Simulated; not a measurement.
# BGaH4SSe: reading failed and doubtful runs

3 inputs were typed for BGaH4SSe. Each is run as it stands; the log then has to tell whether the result can be used.

Program: an electronic-structure code, Gaussian basis. Level of theory: the settings change from run to run. These are calculated values, not measurements.

### Step 1. The geometry

The structure was relaxed beforehand with PBE0-D4 in a triple-zeta def2 set.

SMILES `[SH][GaH][BH][SeH]`, 8 atoms, charge 0, spin multiplicity 1.

Atoms are counted from 1 here; the program's logs count them from 0.

Bond lengths: S1–Ga2 2.211 Å, S1–H5 1.343 Å, Ga2–B3 2.075 Å, Ga2–H6 1.567 Å, B3–Se4 1.897 Å, B3–H7 1.193 Å, Se4–H8 1.474 Å. Angles: Ga2–S1–H5 95.4°, S1–Ga2–B3 116.3°, S1–Ga2–H6 114.8°, B3–Ga2–H6 128.9°, Ga2–B3–Se4 119.5°, Ga2–B3–H7 122.6°, Se4–B3–H7 117.9°, B3–Se4–H8 99.1°.

### Step 2. Input 1

The input, in.yaml:

```yaml
crystal:
  periodic: [false, false, false]
  atoms:
    - {symbol: S, position_ang: [-0.440443, 1.882657, -1.932815]}
    - {symbol: Ga, position_ang: [0.429167, 0.768513, 0.282065]}
    - {symbol: B, position_ang: [0.217075, -0.933968, 0.412568]}
    - {symbol: Se, position_ang: [-1.540025, -1.576467, 0.854203]}
    - {symbol: H, position_ang: [-0.438248, 2.862370, -1.870612]}
    - {symbol: H, position_ang: [0.819366, 2.555908, 0.918465]}
    - {symbol: H, position_ang: [1.187930, -1.598769, 0.245092]}
    - {symbol: H, position_ang: [-0.768580, -3.354987, 1.120935]}
basis:
  gaussian: {orbitals: cc-pVDZ}
hamiltonian: {xc: {name: LC-wPBE}}
relax: {f_tol: 0.001, max_steps: 3}
```

On the command line:

```sh
$ dft run in.yaml --threads 4 --pin off --events-out ev --progress --plain --max-ram 10444MiB
```

The log of the run:

```text
Functional definition: LC-wPBE
  name "LC-wPBE"
  cite "Vydrov & Scuseria, J. Chem. Phys. 125, 234109 (2006) doi:10.1063/1.2409292"
  cite "Heyd & Scuseria, J. Chem. Phys. 120, 7274 (2004) doi:10.1063/1.1668634"
  cite "Ernzerhof & Perdew, J. Chem. Phys. 109, 3313 (1998) doi:10.1063/1.476928"
  cite "Perdew, Burke & Ernzerhof, Phys. Rev. Lett. 77, 3865 (1996) doi:10.1103/PhysRevLett.77.3865"
  parent pbe
  parameter omega = 0.4/bohr
  exchange = pbe_x_sr(omega) + exact_x_lr(omega)
  correlation = pbe_c
1399 factors; their error is unknown
441 factors; integrals over basis functions are off by at most 3.7e-6 eV
mean field evaluation 1: about -129273.6715 eV, gradient 2.3e1 eV
mean field evaluation 2: about -129275.4606 eV, gradient 1.5e1 eV
mean field evaluation 4: about -129276.0989 eV, gradient 9.6e-1 eV
mean field evaluation 8: about -129276.1017 eV, gradient 5.4e-2 eV
mean field evaluation 16: about -129276.0549 eV, gradient 2.9e-4 eV
mean field -129276.05487354 eV, -4750.8073901452 hartree, gradient 2.9e-5 eV, S^2 0.000000; 0 other end points of the search recorded, 0 dependent functions left out
the calculation of the forces begins
reference -129276.05487354 eV, -4750.8073901454 hartree; 45, 45 occupied and 61, 61 virtual orbitals, 1399 factors
relax step   1: F+E_penalty+E_count = -129276.05487354 eV  Δ(F+E_penalty+E_count) = +0.000e0 eV  max|allowed force component| = 2.955e1 eV/Å  Δτ_max = 0.0000 Å  (30 SCF iters, accepted)
these checks for a lower state are left out or cut short: starts, cluster_reference, orbital_swaps, neighbouring_geometries, increment
1399 factors; their error is unknown
441 factors; integrals over basis functions are off by at most 2.9e-6 eV
mean field -129282.73245804 eV, -4751.0527868495 hartree, gradient 1.2e-5 eV, S^2 0.000000; 0 other end points of the search recorded, 0 dependent functions left out
the calculation of the forces begins
reference -129282.73245805 eV, -4751.0527868498 hartree; 45, 45 occupied and 61, 61 virtual orbitals, 1399 factors
relax step   2: F+E_penalty+E_count = -129282.73245804 eV  Δ(F+E_penalty+E_count) = -6.678e0 eV  max|allowed force component| = 8.745e0 eV/Å  Δτ_max = 0.1923 Å  (37 SCF iters, accepted)
these checks for a lower state are left out or cut short: starts, cluster_reference, orbital_swaps, neighbouring_geometries, increment
1399 factors; their error is unknown
441 factors; integrals over basis functions are off by at most 2.4e-6 eV
mean field evaluation 32: about -129284.1462 eV, gradient 8.2e-4 eV
mean field -129284.14617024 eV, -4751.1047398146 hartree, gradient 2.0e-5 eV, S^2 0.000000; 0 other end points of the search recorded, 0 dependent functions left out
the calculation of the forces begins
reference -129284.14617025 eV, -4751.1047398148 hartree; 45, 45 occupied and 61, 61 virtual orbitals, 1399 factors
relax step   3: F+E_penalty+E_count = -129284.14617024 eV  Δ(F+E_penalty+E_count) = -1.414e0 eV  max|allowed force component| = 2.206e0 eV/Å  Δτ_max = 0.1945 Å  (33 SCF iters, accepted)
Error: geometry relaxation did not converge after 3 steps: max|allowed force component| = 2.21e0 eV/Å (threshold 1.0e-3). Raise `relax.max_steps` over both its present limit and 3, loosen `relax.f_tol`, or start from a geometry closer to equilibrium. Where this run's directory can be resumed (`checkpoint.write`), a resume goes on for up to `relax.max_steps` more
```

Wall time 6 s (4 threads of Arm Neoverse V2, shared host).

**Diagnosis.** The run did not converge. The relaxation is allowed too few steps for its threshold. The start was also shaken off the relaxed geometry, so there is far to go. Cure: raise relax.max_steps.

### Step 3. Input 2

The input, in.yaml:

```yaml
crystal:
  periodic: [false, false, false]
  atoms:
    - {symbol: S, position_ang: [-0.280950, 1.145640, -1.353989]}
    - {symbol: Ga, position_ang: [0.214561, 0.711616, 0.012324]}
    - {symbol: B, position_ang: [0.186787, -0.609555, 0.262086]}
    - {symbol: Se, position_ang: [-0.805456, -1.293715, 0.510810]}
    - {symbol: H, position_ang: [-0.122072, 1.765889, -1.241789]}
    - {symbol: H, position_ang: [0.549985, 1.531705, 0.628787]}
    - {symbol: H, position_ang: [0.903852, -1.017816, 0.299638]}
    - {symbol: H, position_ang: [-0.603855, -2.256852, 0.751276]}
basis:
  gaussian: {orbitals: STO-3G}
total_charge: 1
magnetization: {spin_polarized: true, initial_magnetization: 1}
hamiltonian: {xc: {name: rPW86-PBE}, pseudopotentials: {relativity: scalar}}
scf: {lower_state_search: full}
```

Same command.

The log of the run (excerpt; [...] marks lines left out):

```text
Functional definition: rPW86-PBE
  name "rPW86-PBE"
  cite "Murray, Lee & Langreth, J. Chem. Theory Comput. 5, 2754 (2009) doi:10.1021/ct900365q"
  cite "Perdew, Burke & Ernzerhof, Phys. Rev. Lett. 77, 3865 (1996) doi:10.1103/PhysRevLett.77.3865"
  parent pbe
[...]
588 factors; integrals over basis functions are off by at most 2.1e-4 eV
[...]
mean field -128830.87292927 eV, -4734.4472554487 hartree, gradient 1.2e-5 eV, S^2 0.750436; 5 other end points of the search recorded, 0 dependent functions left out
reference -128830.87299388 eV, -4734.4472578229 hartree; 45, 44 occupied and 9, 10 virtual orbitals, 588 factors
Total energy: -128830.87299388 eV, -4734.4472578229 hartree
Relativity: scalar
```

It took 9 s on 4 threads of Arm Neoverse V2, shared host.

What is wrong: It ended without an error, which proves nothing about the input. The geometry is squeezed well below its size. The shortest distance is 0.65 Å (S1–H5), against 1.19 Å in the relaxed molecule. It also asks for charge 1 and multiplicity 2, another species or state than the molecule above. Its energy is no property of the relaxed molecule. Fix: use the relaxed coordinates, and set charge and spin to those of the species named.

### Step 4. Input 3

The input, in.yaml:

```yaml
crystal:
  periodic: [false, false, false]
  atoms:
    - {symbol: S, position_ang: [-0.468251, 1.636629, -1.934270]}
    - {symbol: Ga, position_ang: [0.357601, 1.016595, 0.020540]}
    - {symbol: B, position_ang: [0.311311, -1.015924, 0.436810]}
    - {symbol: Se, position_ang: [-1.342427, -1.848164, 0.851351]}
    - {symbol: H, position_ang: [-0.203453, 2.943149, -1.773984]}
    - {symbol: H, position_ang: [0.916642, 2.188151, 0.898268]}
    - {symbol: H, position_ang: [1.291217, -1.696361, 0.428054]}
    - {symbol: H, position_ang: [-0.862650, -3.224074, 1.073252]}
basis:
  gaussian: {orbitals: STO-3G, fitting: {mean_field: cc-pVTZ-jkfit}}
hamiltonian: {xc: {name: HF}, dispersion: rvv10}
scf: {lower_state_search: off}
output: {forces: true}
```

Launched as before.

The log of the run:

```text
Error: inconsistent input (hamiltonian.dispersion, hamiltonian.xc): `dispersion: rvv10` has no transferable b for PBE exchange — Sabatini et al. (2013) fitted b=6.3 to rPW86, and the PBE refits of Peng & Perdew (2017) are task-dependent (b=6.6 S22 / b=10.0 layered). Use `xc: {exchange: rpw86, correlation: pbe}` for the original rVV10 or `xc: r2scan` for the r²SCAN+rVV10 pairing
```

It took 0.05 s on 4 threads of Arm Neoverse V2, shared host.

What is wrong: Refused before any calculation. The dispersion term doesn't go with the functional. Cure: leave the dispersion key out, or pick one that has parameters for this functional.

### Step 5. Summary

```
input             level          ended                                                      cause    time
    1   LC-wPBE/cc-pVDZ  not converged  the relaxation is allowed too few steps for its threshold     6 s
    2  rPW86-PBE/STO-3G      converged               the geometry is squeezed well below its size     9 s
    3         HF/STO-3G        refused         the dispersion term doesn't go with the functional  0.05 s
```

**Reading.** 1 not converged, 1 converged, 1 refused. A refusal costs next to no computing time. The dangerous case is the input that converges on a wrong geometry, charge, spin, basis or grid: often only a look at the input shows it.
